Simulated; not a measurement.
# BN: response to strain

BN is deformed so: equal xx and yy strain of -2 %. What stress and forces result, by LAPW, PAW and all-electron datasets made for the crystal?

Method: DFT PBEsol, scalar-relativistic.

**What is known from experiment.**

Q: Is the gap direct or indirect, and at what energy does it appear?

A: In bulk crystals it is indirect. Photoluminescence at 8 K from crystals grown at high pressure and temperature shows phonon-assisted lines at 5.76, 5.79, 5.86 and 5.89 eV, which the authors take as proof of an indirect gap [3]. Reflectance of a bulk crystal at 10 K has a maximum at 6.1 eV, assigned to direct excitons [6]. A film laid down on sapphire by pulsed laser deposition absorbs most strongly near 214 nm at room temperature, and a Tauc plot was read as a direct gap of about 5.95 eV [8]. That reading is doubtful as a band gap, since the Tauc construction assumes band-to-band absorption without excitonic effects and the edge here is strongly excitonic. An exciton lies below the quasiparticle gap of its own kind, direct or indirect, by its binding energy, some tenths of an eV, and the phonon-assisted lines lie lower still by the energy of the emitted phonon.

Q: How wide are the valence bands?

A: Angle-resolved photoemission at 25 K, on a bulk-like flake exfoliated onto Nb-doped TiO₂, gives 6.8 eV for the π band and 19.4 eV for the π and σ bands together [5].

Q: What are the zone-centre phonon frequencies?

A: The high-frequency in-plane E₂g Raman mode lies at 1366.6 ± 0.2 cm⁻¹ as a mean over six bulk crystals [1], and at 1365.46 ± 0.04 cm⁻¹ in a floating-zone crystal of natural isotopic composition at 295 K [2]. The difference of 1.1 cm⁻¹ exceeds both stated errors and may come from spectrometer calibration. The interlayer shear mode of the same floating-zone crystal is at 51.78 ± 0.09 cm⁻¹ [2]. The infrared-active in-plane E₁u TO mode, fitted to room-temperature reflectance of three epitaxial films on sapphire between 8 and 60 nm thick, falls between 1367.15 and 1368.66 cm⁻¹ [7]; strain may contribute to this spread.

Q: How strongly do the layers bind?

A: Force microscopy on small mesas in ambient air at room temperature gives a cohesion energy of 0.326 ± 0.026 J/m² when the layers are pulled apart and 0.372 ± 0.015 J/m² when they are sheared [4]. The authors suggest that a little friction raises the shear result [4]. The first value is therefore the better one to set beside a calculated interlayer binding energy.

Q: What does pressure do?

A: Earlier work quoted in [3] found that the absorption edge moves down by 36 ± 1 meV/GPa up to 2.3 GPa. Other earlier measurements, also quoted there, show the high- and low-frequency E₂g modes rising by about 4 and 5 cm⁻¹/GPa between 0 and 11 GPa, and place the change to wurtzite BN near 13 GPa [3]. That pressure probably marks a kinetic onset on compression, so it is not a test of the enthalpy crossing between the two phases.

Sources

[1] "Raman Signature and Phonon Dispersion of Atomically Thin Boron Nitride" (2020, arXiv:2008.01656)
[2] "Growth of hexagonal BN crystals by traveling-solvent floating zone" (2024, arXiv:2412.17195)
[3] "Spontaneous emission of color centers at 4eV in hexagonal boron nitride under hydrostatic pressure" (2019, arXiv:1905.07985)
[4] "Direct measurements of interfacial adhesion in 2D materials and van der Waals heterostructures in ambient air" (2020, doi:10.1038/s41467-020-19411-7)
[5] "Electronic Structure of Exfoliated and Epitaxial Hexagonal Boron Nitride" (2018, arXiv:1807.11252)
[6] "Direct band-gap crossover in epitaxial monolayer boron nitride" (2019, doi:10.1038/s41467-019-10610-5)
[7] "Temperature induced giant shift of phonon energy in epitaxial boron nitride layers" (2022, arXiv:2204.12905)
[8] "Unidirectional domain growth of hexagonal boron nitride thin films" (2022, arXiv:2208.09469)

This is context; the session makes no direct comparison.

**1. The starting structure**

The structure is hexagonal, space group P6_3/mmc (No. 194). The conventional cell has a = 2.504 Å, b = 2.504 Å, c = 6.661 Å, α = 90.00°, β = 90.00°, γ = 120.00°. Around B (site symmetry -6m2) lie 3 N at 1.45 Å. N (site symmetry -6m2) has 3 B at 1.45 Å as nearest neighbours.

Structure file:

```
B N
1.0
     2.50399    0.00000    0.00000
    -1.25200    2.16852    0.00000
     0.00000    0.00000    6.66120
B N
2 2
Cartesian
  0.0000 1.4457 1.6653
  1.2520 0.7228 4.9959
  0.0000 1.4457 4.9959
  1.2520 0.7228 1.6653
```

Atoms are numbered in the order of the input: B1, B2, N3, N4.

**2. The deformed structure**

Space group P6_3/mmc before, P6_3/mmc after.

**3. Full-potential LAPW**

input.yaml

```yaml
crystal:
  lattice:
    - [2.4539118702, 0.0, 0.0]
    - [-1.2269559352, 2.1251500183, 0.0]
    - [0.0, 0.0, 6.6612]
  atoms:
    - { symbol: B, position: [0.3333333333, 0.6666666667, 0.25] }
    - { symbol: B, position: [0.6666666667, 0.3333333333, 0.75] }
    - { symbol: "N", position: [0.3333333333, 0.6666666667, 0.75] }
    - { symbol: "N", position: [0.6666666667, 0.3333333333, 0.25] }
kpoints:
  mp_grid: { grid: [11, 11, 4] }
  band_path:
    path:
      - [0.0, 0.0, 0.0]
      - [0.5, 0.0, 0.0]
      - [0.3333333333, 0.3333333333, 0.0]
      - [0.0, 0.0, 0.0]
      - [0.0, 0.0, 0.5]
      - [0.5, 0.0, 0.5]
      - [0.3333333333, 0.3333333333, 0.5]
      - [0.0, 0.0, 0.5]
      - [0.5, 0.0, 0.5]
    npoints: 5
scf:
  occupations: { method: fermi_dirac, width: 0.02 }
hamiltonian:
  xc: pbesol
  pseudopotentials: { kind: all_electron, lapw: { basis_error: 0.001 } }
output:
  forces: true
  stress: true
  eigenvalues: true
```

Command:

```console
$ dft run input.yaml --threads 1 --pin off --max-ram 6144MiB --backend cpu --events-out ev --progress --plain --runs-dir out
```

Output:

```text
LAPW: plane waves up to 11.972 Å⁻¹, error target 1.0e-3 eV per atom; small_component_spin mean_spin; B in spheres of 0.671 Å, 5 of its electrons in bands, Dirac shells []; N in spheres of 0.746 Å, 7 of its electrons in bands, Dirac shells []
Engine: dft
Pseudopotentials: kind: all_electron
Pseudopotential: B, LAPW, valence charge 5, Koelling and Harmon's equation, gaussian nucleus
Pseudopotential: N, LAPW, valence charge 7, Koelling and Harmon's equation, gaussian nucleus
Functional definition: PBEsol
  exchange = pbesol_x
  correlation = pbesol_c
Crystal: 4 atoms, lattice volume = 34.738 Å³
Basis set: ecut = 546.0903665649842 eV, 1009 PW (Γ), exchange–correlation at level 2
Bands: 16, of which v1, the nominal top of the filled ones, is band 12 counted from 1 (11 counted from 0)
Symmetry: 24 space group operations
Space group: P63/mmc (ITA 194), of the structure as read, at distance tolerance 3.3e-5 Å
k-points: 48 of 484
Non-local potential: B, projectors of the file, none
Non-local potential: N, projectors of the file, none
Initial density: superposition of atomic densities (chi_scale 0.1, normalization cell, long waves kept (reshape's long-wave potential 0.00 eV rms))
Initial wavefunctions: plane waves of lowest kinetic energy (no species holds an atomic orbital)
Functional: x = pbesol(κ = 0.804, μ = 0.12345679012345678), c = pbesol(β = 0.046)
iter 1 solved again at ethr=3.79e-2 eV; its pass at ethr=1.00e-1 eV (dr2=9.08e0 eV) is discarded
SCF iter   1: F=—  HF=-4324.256526 eV  |F-HF|=—  |Δ(HF+E_count)|=         —  Δρ=1.64e-1  dr2=9.09e0  ethr=3.79e-2  ⟨swp⟩=2.1  Hψ=5505  notcnv=0
preconditioner: auto → none  [insulator: Δε(μ)=6.353 eV  Ē_g=17.806 eV  σ=0.020 eV  W_gap=1.00  n_scr=4 (ndim 8)  ℏωp=25.2 eV  f_vac=0.000  D(μ)=0.00/eV (n_scr^D=0)  ε∞_Penn≈3.0]
iter 2 solved again at ethr=2.91e-3 eV; its pass at ethr=3.79e-2 eV (dr2=6.98e-1 eV) is discarded
SCF iter   2: F=—  HF=-4320.655992 eV  |F-HF|=—  |Δ(HF+E_count)|=    3.60e0  Δρ=5.88e-2  dr2=7.00e-1  ethr=2.91e-3  ⟨swp⟩=2.1  Hψ=4174  notcnv=0  defer=1
SCF iter   3: F=—  HF=-4320.327167 eV  |F-HF|=—  |Δ(HF+E_count)|=   3.29e-1  Δρ=2.25e-2  dr2=1.16e-1  ethr=2.91e-3  ⟨swp⟩=3.0  Hψ=2147  notcnv=0  defer=1
SCF iter   4: F=—  HF=-4320.296154 eV  |F-HF|=—  |Δ(HF+E_count)|=         —  Δρ=5.70e-3  dr2=6.25e-3  ethr=4.83e-4  ⟨swp⟩=3.1  Hψ=2325  notcnv=0  defer=1
the basis was enlarged: its passes take 96.7 KiB over the memory plan, 1 of 1 planned eigensolver slots
SCF iter   5: F=—  HF=-4320.295557 eV  |F-HF|=—  |Δ(HF+E_count)|=   5.97e-4  Δρ=6.66e-4  dr2=7.22e-5  ethr=2.60e-5  ⟨swp⟩=3.0  Hψ=2221  notcnv=0
SCF iter   6: F=—  HF=-4320.295569 eV  |F-HF|=—  |Δ(HF+E_count)|=   1.18e-5  Δρ=4.67e-5  dr2=3.57e-7  ethr=3.01e-7  ⟨swp⟩=3.0  Hψ=2002  notcnv=0
SCF iter   7: F=-4320.295569 eV  HF=-4320.295569 eV  |F-HF|=3.98e-10  |Δ(HF+E_count)|=   2.66e-7  Δρ=1.62e-6  dr2=4.93e-10  ethr=1.49e-9  ⟨swp⟩=3.0  Hψ=2084  notcnv=0
SCF 1 converged in 7 iterations: F = -4320.295569 eV  dr2 = 4.93e-10
NSCF: frozen V_eff on 41 k-points
SCF converged after 7 iterations
Free energy (F): -4320.295569 eV
Harris-Foulkes:  -4320.295569 eV  (|F-HF|=3.98e-10)
Internal energy: -4320.295569 eV  (E = F + TS)
E sigma→0 (E₀):  -4320.295569 eV
Fermi energy:    7.381886 eV
--- Per-component energies (eV) ---
  E_band       = -2162.931649
  E_kinetic    = 4314.585491
  E_xc         = -582.802084
  E_electrostatic = -8052.078975  (all electrons and nuclei)
  E_smearing   = -0.000000  (= −TS)
  E_closure    = 0.000000  (closes the sum)
  E_atoms      = -4283.694674  (free atoms, spherical and without spin; not in F)
  Σ components = -4320.295569   (vs F -4320.295569, Δ=0.00e0)
  Basis errors (estimates in eV, not in F): energy 6.3e-4 per atom: plane waves 6.0e-4 (3.9e-4 summed), levels above the bands 3.0e-211, relativity 1.6e-8, radial functions 3.1e-5, core shells 0.0e0; eigenvalues (radial functions only) 3.9e-6; not estimated: angular momenta, meshes, grids; target (lapw.basis_error) 1.0e-3; muffin-tin radii B 0.671 Å, N 0.746 Å
--- Forces (eV/Å), atoms counted from 1 ---
  atom   1  B      0.00000000     0.00000000     0.00000000
  atom   2  B     -0.00000000    -0.00000000     0.00000000
  atom   3  N      0.00000000     0.00000000     0.00000000
  atom   4  N     -0.00000000    -0.00000000     0.00000000
  max |Σ_I F_I| component: 2.59e-16 eV/Å
--- Stress (GPa, compression-positive) ---
       23.989919      -0.000000       0.000000
       -0.000000      23.989919       0.000000
        0.000000       0.000000       0.960476
  P = ⅓ Tr σ = 16.3134 GPa (163.134 kbar)
--- Band table (eV; the first three rows and the last of 48) ---
  k-point 0: bands = ["-367.4014", "-367.4014", "-165.0218", "-165.0218", "-12.9349", "-12.6446", "-1.3991", "0.7030", "3.9459", "3.9459", "3.9783", "3.9783", "10.2005", "15.4936", "17.2082", "17.2082"]
  k-point 1: bands = ["-367.4014", "-367.4014", "-165.0218", "-165.0218", "-12.8946", "-12.6895", "-1.1425", "0.3233", "3.9506", "3.9506", "3.9736", "3.9736", "10.9159", "14.5488", "17.2247", "17.2247"]
  k-point 2: bands = ["-367.4014", "-367.4014", "-165.0218", "-165.0218", "-12.7944", "-12.7944", "-0.4673", "-0.4673", "3.9620", "3.9620", "3.9620", "3.9620", "12.6429", "12.6429", "17.2650", "17.2650"]
  k-point 47: bands = ["-367.4014", "-367.4014", "-165.0216", "-165.0216", "-8.9220", "-8.9220", "-3.2306", "-3.2306", "-1.7065", "-1.7065", "5.0578", "5.0578", "9.9775", "9.9775", "17.3059", "17.3059"]
```

Run time: 25 s. Hardware: 1 thread of Intel Xeon Platinum 8488C (Sapphire Rapids), shared host; peak memory 0.41 GiB.

Result: pressure 16.31 GPa; gap 4.25 eV, indirect from M–K to M.

**4. PAW on the default files**

input.yaml

```yaml
crystal:
  lattice:
    - [2.4539118702, 0.0, 0.0]
    - [-1.2269559352, 2.1251500183, 0.0]
    - [0.0, 0.0, 6.6612]
  atoms:
    - { symbol: B, position: [0.3333333333, 0.6666666667, 0.25] }
    - { symbol: B, position: [0.6666666667, 0.3333333333, 0.75] }
    - { symbol: "N", position: [0.3333333333, 0.6666666667, 0.75] }
    - { symbol: "N", position: [0.6666666667, 0.3333333333, 0.25] }
kpoints:
  mp_grid: { grid: [11, 11, 4] }
scf:
  occupations: { method: fermi_dirac, width: 0.02 }
hamiltonian:
  xc: pbesol
  pseudopotentials: { kind: paw }
output:
  forces: true
  stress: true
  eigenvalues: true
  efg: { contact_densities: true }
```

Command:

```console
$ dft run input.yaml --threads 1 --pin off --max-ram 6144MiB --backend cpu --events-out ev --progress --plain --runs-dir out
```

Output:

```text
Engine: dft
Pseudopotentials: kind: paw
Pseudopotential: B, paw, valence charge 3, recommended cutoff 420 eV (normal)
Pseudopotential: N, paw, valence charge 5, recommended cutoff 420 eV (normal)
Functional definition: PBEsol
  exchange = pbesol_x
  correlation = pbesol_c
Crystal: 4 atoms, lattice volume = 34.738 Å³
Basis set: ecut = 420 eV, 653 PW (Γ), exchange–correlation on 36×36×90 points (8 copies of the dense FFT grid, shifted against one another)
Bands: 12, of which v1, the nominal top of the filled ones, is band 8 counted from 1 (7 counted from 0)
Symmetry: 24 space group operations
Space group: P63/mmc (ITA 194), of the structure as read, at distance tolerance 3.3e-5 Å
k-points: 48 of 484
Non-local potential: B, projectors of the file, l = 0: 2, l = 1: 2, l = 2: 1
Non-local potential: N, projectors of the file, l = 0: 2, l = 1: 2, l = 2: 1
PAW form: soft (Blöchl's): semilocal exchange-correlation on the pseudo side does not see the compensation charge
PAW frozen core: B, regenerated for the run's functional, and the local potential with it (the file was generated under x = pbe(κ = 0.804, μ = 0.2195149727645171), c = pbe(β = 0.06672455060314922))
PAW frozen core: N, regenerated for the run's functional, and the local potential with it (the file was generated under x = pbe(κ = 0.804, μ = 0.2195149727645171), c = pbe(β = 0.06672455060314922))
PAW one-centre angular grid: B, 110 points (default); XC on 64 Gauss nodes
PAW one-centre angular grid: N, 110 points (default); XC on 64 Gauss nodes
Initial density: superposition of atomic densities (neutral atoms: chi_scale 0, normalization atom), corrected by the library's trained network
Initial wavefunctions: pseudopotential atomic-orbital guess
Functional: x = pbesol(κ = 0.804, μ = 0.12345679012345678), c = pbesol(β = 0.046)
SCF iter   1: F=—  HF=-1067.455964 eV  |F-HF|=—  |Δ(HF+E_count)|=         —  Δρ=8.40e-3  dr2=2.30e-2  ethr=1.77e-3  ⟨swp⟩=6.3  Hψ=3635  notcnv=0
preconditioner: auto → none  [insulator: Δε(μ)=4.249 eV  Ē_g=16.141 eV  σ=0.020 eV  W_gap=1.00  n_scr=4 (ndim 8)  ℏωp=25.2 eV  f_vac=0.024  D(μ)=0.00/eV (n_scr^D=0)  ε∞_Penn≈3.4]
SCF iter   2: F=—  HF=-1067.449822 eV  |F-HF|=—  |Δ(HF+E_count)|=   6.14e-3  Δρ=2.83e-3  dr2=1.83e-3  ethr=1.44e-4  ⟨swp⟩=2.8  Hψ=1486  notcnv=0
SCF iter   3: F=—  HF=-1067.449407 eV  |F-HF|=—  |Δ(HF+E_count)|=   4.15e-4  Δρ=7.52e-4  dr2=1.27e-4  ethr=1.15e-5  ⟨swp⟩=2.0  Hψ=1069  notcnv=0
SCF iter   4: F=—  HF=-1067.449482 eV  |F-HF|=—  |Δ(HF+E_count)|=   7.52e-5  Δρ=1.46e-4  dr2=2.65e-6  ethr=7.93e-7  ⟨swp⟩=2.5  Hψ=956  notcnv=0
SCF iter   5: F=—  HF=-1067.449490 eV  |F-HF|=—  |Δ(HF+E_count)|=   7.40e-6  Δρ=2.02e-5  dr2=7.65e-8  ethr=1.66e-8  ⟨swp⟩=2.1  Hψ=900  notcnv=0
SCF iter   6: F=-1067.449490 eV  HF=-1067.449490 eV  |F-HF|=8.49e-10  |Δ(HF+E_count)|=   2.96e-8  Δρ=2.38e-6  dr2=1.15e-9  ethr=4.78e-10  ⟨swp⟩=3.0  Hψ=2356  notcnv=0
SCF 1 converged in 6 iterations: F = -1067.449490 eV  dr2 = 1.15e-9
SCF converged after 6 iterations
Free energy (F): -1067.449490 eV
Harris-Foulkes:  -1067.449490 eV  (|F-HF|=8.49e-10)
Internal energy: -1067.449490 eV  (E = F + TS)
E sigma→0 (E₀):  -1067.449490 eV
Fermi energy:    7.191423 eV
--- Per-component energies (eV) ---
  E_band       = -36.307450
  E_kinetic    = 371.864187
  E_local      = -707.566333  (includes V_loc(G=0)·N_el)
  E_nonlocal   = 117.467328
  E_hartree    = 229.036832
  E_xc         = -183.984943
  E_vxc        = -229.330434  (∫ρ·V_xc dr)
  E_paw        = -398.632975  (= ΣΔE_a)
  E_vpaw       = -46.815638  (= ΣTr[D̂ρ^β])
  E_aug_tail   = 0.000189  (compensation charges beyond the density's cutoff)
  E_ewald      = -495.719395
  E_core_change = 0.085620  (= ΣΔE_core)
  E_smearing   = -0.000000  (= −TS)
  E_closure    = 0.000000  (closes the sum)
  Σ components = -1067.449490   (vs F -1067.449490, Δ=0.00e0)
--- Forces (eV/Å), atoms counted from 1 ---
  atom   1  B      0.00000000    -0.00000000     0.00000000
  atom   2  B      0.00000000     0.00000000     0.00000000
  atom   3  N      0.00000000     0.00000000     0.00000000
  atom   4  N     -0.00000000    -0.00000000     0.00000000
  max |Σ_I F_I| component: 1.39e-16 eV/Å
--- Stress (GPa, compression-positive) ---
       24.030766      -0.000000       0.000000
        0.000000      24.030766       0.000000
        0.000000       0.000000       0.938079
  P = ⅓ Tr σ = 16.3332 GPa (163.332 kbar)
--- PAW observables at the nuclei: V_zz in 10²¹ V/m², potentials from the cell's mean, atoms counted from 1 ---
  atom   1  B  V_zz =    +2.905194   η = 0.0000   by run symmetry: allowed
            electrostatic potential = -323.009531 V   contact ρ = 482.341865 e/Å³
  atom   2  B  V_zz =    +2.905194   η = 0.0000   by run symmetry: allowed
            electrostatic potential = -323.009531 V   contact ρ = 482.341865 e/Å³
  atom   3  N  V_zz =    +0.500482   η = 0.0000   by run symmetry: allowed
            electrostatic potential = -512.436789 V   contact ρ = 1401.148495 e/Å³
  atom   4  N  V_zz =    +0.500482   η = 0.0000   by run symmetry: allowed
            electrostatic potential = -512.436789 V   contact ρ = 1401.148495 e/Å³
--- Band table (eV; the first three rows and the last of 48) ---
  k-point 0: bands = ["-13.1260", "-12.8355", "-1.5925", "0.5095", "3.7587", "3.7587", "3.7909", "3.7909", "10.0055", "15.2988", "17.0321", "17.0321"]
  k-point 1: bands = ["-13.0858", "-12.8804", "-1.3358", "0.1300", "3.7635", "3.7635", "3.7862", "3.7862", "10.7204", "14.3525", "17.0484", "17.0484"]
  k-point 2: bands = ["-12.9854", "-12.9854", "-0.6609", "-0.6609", "3.7753", "3.7753", "3.7753", "3.7753", "12.4462", "12.4462", "17.0893", "17.0893"]
  k-point 47: bands = ["-9.1142", "-9.1142", "-3.4232", "-3.4232", "-1.8980", "-1.8980", "4.8646", "4.8646", "9.7862", "9.7862", "17.1158", "17.1158"]
```

Run time: 2.5 s. Hardware: 1 thread of Intel Xeon Platinum 8488C (Sapphire Rapids), shared host; peak memory 0.35 GiB.

This run gives: pressure 16.33 GPa; gap on the k mesh 4.35 eV; Vzz B1 2.91 (η = 0.00), N3 0.50 (η = 0.00) (10²¹ V/m²).

(Part 1 of 2 ends here.)
